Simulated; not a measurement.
**InGe2SbTe5: where the electrons are**

Aim: see in InGe2SbTe5 how the density differs from that of free atoms, which states sit where, how charge passes between sublattices and how the functional moves the density. The geometry is as listed and is not relaxed.

Method: DFT PBE, scalar-relativistic, plane waves, PAW.

## 1. The structure to begin with

The structure is trigonal, space group P3m1 (No. 156). Conventional cell: a = 4.265 Å, b = 4.265 Å, c = 17.831 Å, α = 90.00°, β = 90.00°, γ = 120.00°. In (site symmetry 3m) is surrounded by 6 Te at 2.92 to 3.15 Å. Ge (site symmetry 3m) is surrounded by 3 Te at 2.84 Å. Ge (site symmetry 3m) has 6 Te at 2.85 to 3.30 Å as nearest neighbours. Sb (site symmetry 3m) is surrounded by 6 Te at 3.02 to 3.18 Å. Around Te (site symmetry 3m) lie 3 Ge at 2.84 Å. Around Te (site symmetry 3m) lie 3 Ge at 2.85 Å. Te (site symmetry 3m) has 3 In at 3.15 Å and 3 Sb at 3.18 Å as nearest neighbours. Around Te (site symmetry 3m) lie 3 Sb at 3.02 Å and 3 Ge at 3.30 Å. Only part of the 9 independent sites is listed.

Coordinates:

```cif
data_structure
_symmetry_space_group_name_H-M 'P3m1'
_symmetry_Int_Tables_number 156
_cell_length_a 4.2645
_cell_length_b 4.2645
_cell_length_c 17.8310
_cell_angle_alpha 90.000
_cell_angle_beta 90.000
_cell_angle_gamma 120.000
_cell_volume 280.84
loop_
_atom_site_label
_atom_site_type_symbol
_atom_site_symmetry_multiplicity
_atom_site_Wyckoff_symbol
_atom_site_fract_x
_atom_site_fract_y
_atom_site_fract_z
_atom_site_occupancy
In1 In 1 b 0.33333 0.66667 0.11356 1
Ge1 Ge 1 a 0.00000 0.00000 0.33071 1
Ge2 Ge 1 a 0.00000 0.00000 0.66918 1
Sb1 Sb 1 c 0.66667 0.33333 0.89020 1
Te1 Te 1 b 0.33333 0.66667 0.41064 1
Te2 Te 1 c 0.66667 0.33333 0.58871 1
Te3 Te 1 a 0.00000 0.00000 0.00334 1
Te4 Te 1 b 0.33333 0.66667 0.79201 1
Te5 Te 1 c 0.66667 0.33333 0.20166 1
```

The structure comes from the Materials Project (structure only).

## 2. Self-consistent density

input.yaml reads:

```yaml
crystal:
  lattice:
    - [4.2645472174, 0.0, 0.0]
    - [-2.1322736087, 3.6932062259, 0.0]
    - [0.0, 0.0, 17.830967]
  atoms:
    - { symbol: In, position: [0.33333333, 0.66666667, 0.113558] }
    - { symbol: Ge, position: [0.0, 0.0, 0.33071] }
    - { symbol: Ge, position: [0.0, 0.0, 0.669178] }
    - { symbol: Sb, position: [0.66666667, 0.33333333, 0.8902] }
    - { symbol: Te, position: [0.33333333, 0.66666667, 0.410636] }
    - { symbol: Te, position: [0.66666667, 0.33333333, 0.588709] }
    - { symbol: Te, position: [0.0, 0.0, 0.003345] }
    - { symbol: Te, position: [0.33333333, 0.66666667, 0.792007] }
    - { symbol: Te, position: [0.66666667, 0.33333333, 0.201658] }
basis:
  ecutwfc: 500
  fft_grid_basis: typed
kpoints:
  mp_grid: { grid: [9, 9, 2] }
hamiltonian:
  xc: pbe
  pseudopotentials: { kind: paw }
scf:
  occupations: { method: gaussian, width: 0.05 }
output:
  forces: true
  stress: true
  eigenvalues: true
  bader: true
  write_density: true
  volumetric_format: npy
  elf: true
```

Run with:

```sh
> dft run input.yaml --threads 2 --pin off --max-ram 4096MiB --backend cpu --events-out ev --progress --plain --runs-dir out
```

The program printed (excerpt; [...] marks lines left out):

```text
Warning: RAYON_NUM_THREADS=2 ignored (pool sized by the plan → 2); use --threads N
[...]
Pseudopotentials: kind: paw
Pseudopotential: In, paw, valence charge 13, recommended cutoff 420 eV (normal), In.paw
Pseudopotential: Ge, paw, valence charge 14, recommended cutoff 420 eV (normal), Ge.paw
Pseudopotential: Sb, paw, valence charge 15, recommended cutoff 420 eV (normal), Sb.paw
Pseudopotential: Te, paw, valence charge 16, recommended cutoff 420 eV (normal), Te.paw
Functional definition: PBE
[...]
Crystal: 9 atoms, lattice volume = 280.835 Å³
Basis set: ecut = 500 eV, 7151 PW (Γ), exchange–correlation on 64×64×270 points (8 copies of the dense FFT grid, shifted against one another)
Bands: 82, of which v1, the nominal top of the filled ones, is band 68 counted from 1 (67 counted from 0)
Symmetry: 6 space group operations
Space group: P3m1 (ITA 156), of the structure as read, at distance tolerance 6.5e-5 Å
k-points: 24 of 162 (time reversal used)
[...]
SCF iter   1: F=—  HF=-55573.262196 eV  |F-HF|=—  |Δ(HF+E_count)|=         —  Δρ=2.35e-3  dr2=7.86e-2  ethr=1.77e-3  ⟨swp⟩=6.2  Hψ=7451  notcnv=0  defer=39
[...]
SCF iter   8: F=-55573.247900 eV  HF=-55573.247900 eV  |F-HF|=2.36e-8  |Δ(HF+E_count)|=   2.27e-8  Δρ=2.11e-6  dr2=3.53e-8  ethr=7.35e-11  ⟨swp⟩=12.2  Hψ=10073  notcnv=0
[...]
SCF converged after 8 iterations
Free energy (F): -55573.247900 eV
[...]
E sigma→0 (E₀):  -55573.246165 eV
Entropy (-TS):   -0.003469 eV (-0.385 meV/atom)
Fermi energy:    8.497137 eV
[...]
--- Forces (eV/Å), atoms counted from 1 ---
  atom   1  In     0.00000000     0.00000000    -0.02348787
  atom   2  Ge     0.00000000     0.00000000     0.01633872
  atom   3  Ge     0.00000000    -0.00000000    -0.11471477
  atom   4  Sb     0.00000000    -0.00000000     0.02357518
  atom   5  Te     0.00000000    -0.00000000    -0.00942243
  atom   6  Te     0.00000000     0.00000000     0.06789770
  atom   7  Te    -0.00000000    -0.00000000    -0.02661365
  atom   8  Te     0.00000000     0.00000000    -0.01311576
[...]
--- Stress (GPa, compression-positive) ---
       -0.097246       0.000000       0.000000
        0.000000      -0.097246       0.000000
       -0.000000       0.000000      -0.085104
  P = ⅓ Tr σ = -0.0932 GPa (-0.932 kbar)
--- Band table (eV; the first three rows and the last of 24) ---
[...]
--- Bader charges: 9 sites ---
  site symbol  charge [e]  shift [e]
     0     In      0.7119     0.0001
     1     Ge      0.3687     0.0000
     2     Ge      0.3369     0.0000
     3     Sb      0.5232     0.0000
     4     Te     -0.3123     0.0000
     5     Te     -0.2960     0.0000
     6     Te     -0.5285     0.0000
     7     Te     -0.3199     0.0000
     8     Te     -0.4841     0.0001
  estimated error of the sums over rays = 4.1e-4 e
```

It took 2.2 min on 2 threads of Arm Neoverse N1, shared host; peak memory 0.99 GiB.

## 3. The fields of the base run

Density in a lattice plane of the grid's cell (edges 4.26 and 17.83 Å, at 0.000 of the third edge), which holds Ge and Te.

Ten even steps from ' ' (0.01 e/Å³) to '@' (17.28 e/Å³):
```
            
            
            
            
            
::          
@@          
            
            
            
            
            
@@          
::          
            
            
            
            
            
@@..      ..
```
Columns run along the first of these edges and rows up along the second, over one cell in 6 and 20 even steps from the bottom left corner. Atoms in the plane (fractional): Ge at (0.00, 0.33), Ge at (0.00, 0.67), Te at (0.00, 0.00).

ELF in the same plane.

Ten even steps from ' ' (0.01) to '@' (0.66):
```
##@@==--==@@
--::++**++::
  ..++%%++..
  ..%%@@%%..
##--++%%++--
--##--  --##
  ++**++**++
==++%%%%%%++
  ..##@@##..
      ..    
  ..##@@##..
--++%%%%%%++
  ++**++**++
--##--  --##
##--==%%==--
  ..@@@@@@..
  ..**##**..
--::------::
**%%**::**%%
  ++@@..@@++
```
Columns run along the first of these edges and rows up along the second, over one cell in 6 and 20 even steps from the bottom left corner. Atoms in the plane (fractional): Ge at (0.00, 0.33), Ge at (0.00, 0.67), Te at (0.00, 0.00).

Both are smooth fields of the valence electrons: close to the nuclei they are not physical.

Outside the cores ELF peaks at 0.77 beside Te, off the lines to its neighbours, 1.4 Å from Te; 0.69 on the Te–Ge line, 1.3 Å from Te; 0.69 on the Te–In line, 1.3 Å from Te.

The reference for the deformation density is the superposition of neutral spherical atoms (taken from a run stopped after its first cycle, not shown).

Deformation density: the crystal less neutral atoms. These are valence pseudo-densities (PAW): inside the atomic spheres they are not the true ones.

Deformation density in a lattice plane of the grid's cell (edges 4.26 and 17.83 Å, at 0.000 of the third edge), which holds Ge and Te.

Ten even steps from '0' (-37.22 × 10⁻³ e/Å³) to '9' (59.59 × 10⁻³ e/Å³):
```
254245
332123
335953
334643
443334
443334
715451
045254
333333
333333
333333
045254
715451
443334
443334
334643
236963
333233
255355
524342
```
Columns run along the first of these edges and rows up along the second, over one cell in 6 and 20 even steps from the bottom left corner. Atoms in the plane (fractional): Ge at (0.00, 0.33), Ge at (0.00, 0.67), Te at (0.00, 0.00).

*Describe the bonding charge.*

Ge–Te (2.84 Å): Δρ is +0.08 e/Å³ at the midpoint.
In–Te (2.92 Å): Δρ is +0.07 e/Å³ at the midpoint.
Sb–Te (3.02 Å): Δρ is +0.06 e/Å³ at the midpoint.
Outside the cores the largest gain is 0.08 e/Å³, 1.4 Å from a Te nucleus, and the largest loss 0.07 e/Å³, at the edge of the Ge core regions.
The rearranged charge, half the integral of |Δρ|, is about 0.15 e an atom.
Bader charges: In +0.71, Ge +0.35, Sb +0.52 and Te −0.53 to −0.30 e.

*Metal or insulator at this level?*

It is a metal at this level of theory.

## 4. Densities by energy window

The windows are set from the levels of the base run, in eV from its Fermi level.

input.yaml: that of step 2 with these lines changed.

```diff
@@ -25,9 +25,28 @@
   occupations: { method: gaussian, width: 0.05 }
+  n_extra_bands: 9
 output:
   forces: true
-  stress: true
+  stress: false
   eigenvalues: true
-  bader: true
-  write_density: true
+  bader: false
+  write_density: false
   volumetric_format: npy
-  elf: true
+  band_densities:
+    - { e_range: [-0.25, 0.25] }
+    - { e_range: [-1.2, 0.0] }
+    - { e_range: [0.0, 1.2] }
+    - { e_range: [-9.75, -6.49] }
+    - { e_range: [-6.49, -3.24] }
+    - { e_range: [-13.13, -10.58] }
+    - { e_range: [-15.0, -14.74] }
+  dos:
+    e_range: [-30, 8]
+    de: 0.02
+    method: { smearing: { sigma: 0.03, scheme: gaussian } }
+    projected: { site_lists: { Ge: [Ge], In: [In], Sb: [Sb], Te: [Te] } }
+checkpoint:
+  read: start.run
+  write: ck
+  compress: false
+  write_wavefunctions: false
+  write_every: 100000
```

Run with:

```sh
> dft run input.yaml --threads 2 --pin off --max-ram 4096MiB --backend cpu --events-out ev --progress --plain --runs-dir out
```

The program printed (excerpt; [...] marks lines left out):

```text
Warning: RAYON_NUM_THREADS=2 ignored (pool sized by the plan → 2); use --threads N
scf.n_extra_bands = 9 over 68 filled bands (N_el = 136.0): the run solves 77 bands
[...]
[... 6 set-up lines as earlier in the session ...]
[...]
Crystal: 9 atoms, lattice volume = 280.835 Å³
Basis set: ecut = 500 eV, 7151 PW (Γ), exchange–correlation on 64×64×270 points (8 copies of the dense FFT grid, shifted against one another)
Bands: 77, of which v1, the nominal top of the filled ones, is band 68 counted from 1 (67 counted from 0)
[... 1 set-up line as earlier in the session ...]
[...]
  atom   4  Sb     0.00000000    -0.00000000     0.02358307
  atom   5  Te     0.00000000    -0.00000000    -0.00943693
  atom   6  Te     0.00000000     0.00000000     0.06790705
  atom   7  Te    -0.00000000    -0.00000000    -0.02660286
  atom   8  Te    -0.00000000     0.00000000    -0.01312720
[...]
--- Band table (eV; the first three rows and the last of 24) ---
[...]
--- Band densities, each state counted as filled ---
  window                                       electrons  max residual (eV)  cut levels
  e_range: [-0.25, 0.25]                        1.629630             1.3e-4           0
  e_range: [-1.2, 0]                            4.641975             2.4e-6           0
  e_range: [0, 1.2]                             3.703704             1.2e-4           0
  e_range: [-9.75, -6.49]                       5.901235             1.6e-6           0
  e_range: [-6.49, -3.24]                      10.395062             2.0e-6           0
  e_range: [-13.13, -10.58]                    10.000000             8.5e-7           0
  e_range: [-15, -14.74]                       10.000000             1.4e-6           0
```

Run time: 2 min. Hardware: 2 threads of Arm Neoverse N1, shared host; peak memory 1 GiB.

| window (eV from the Fermi level) | what it holds | electrons a cell | main Löwdin character |
| --- | --- | --- | --- |
| −15.00 to −14.74 eV | a separate group of bands (semicore or deep states) | 10.00 | In 4d (over 95 %) |
| −13.1 to −10.6 eV | a separate group of bands | 10.00 | Te 5s (75 %) |
| −9.8 to −6.5 eV | the lower third of the occupied valence band | 5.90 | Ge 4s (40 %), Sb 5s (20 %) and Te 5p (20 %) |
| −6.5 to −3.2 eV | the middle third of the occupied valence band | 10.40 | Te 5p (55 %), Sb 5p (15 %) and Ge 4p (10 %) |
| −1.2 to 0.0 eV | the filled states just under the Fermi level | 4.64 | Te 5p (70 %) and Ge 4p (10 %) |
| −0.25 to +0.25 eV | the states at the Fermi level | 1.63 | Te 5p (55 %), In 5s (15 %) and Sb 5p (10 %) |
| 0.0 to +1.2 eV | the empty states just over the Fermi level | 3.70 | Te 5p (45 %), Sb 5p (25 %) and Ge 4p (10 %) |

Density of the states at the Fermi level, scaled to one electron a cell, in a lattice plane of the grid's cell (edges 4.26 and 17.83 Å, at 0.000 of the third edge), which holds Ge and Te.

Ten even steps from ' ' (-0.06 × 10⁻³ per Å³) to '@' (12.14 × 10⁻³ per Å³):
```
::++==--==++
  ..------..
    ......  
  ..------..
::::::--::::
++++......++
  --......--
..  ..--..  
    ..::..  
      ..    
    ::==::  
....::++::..
  ==..::..==
@@%%......%%
--::--==--::
....==**==..
    ......  
    ==##==  
==::..--..::
--==::..::==
```
Columns run along the first of these edges and rows up along the second, over one cell in 6 and 20 even steps from the bottom left corner. Atoms in the plane (fractional): Ge at (0.00, 0.33), Ge at (0.00, 0.67), Te at (0.00, 0.00).

Projected on a minimal set of atomic orbitals (Löwdin), they are Te 5p (55 %), In 5s (15 %) and Sb 5p (10 %). In space (atomic cells sized by Bader volumes) the density divides as Te about 65 %, In about 15 %, Ge about 10 % and Sb about 10 %. 

(Continued in part 2 of 2.)
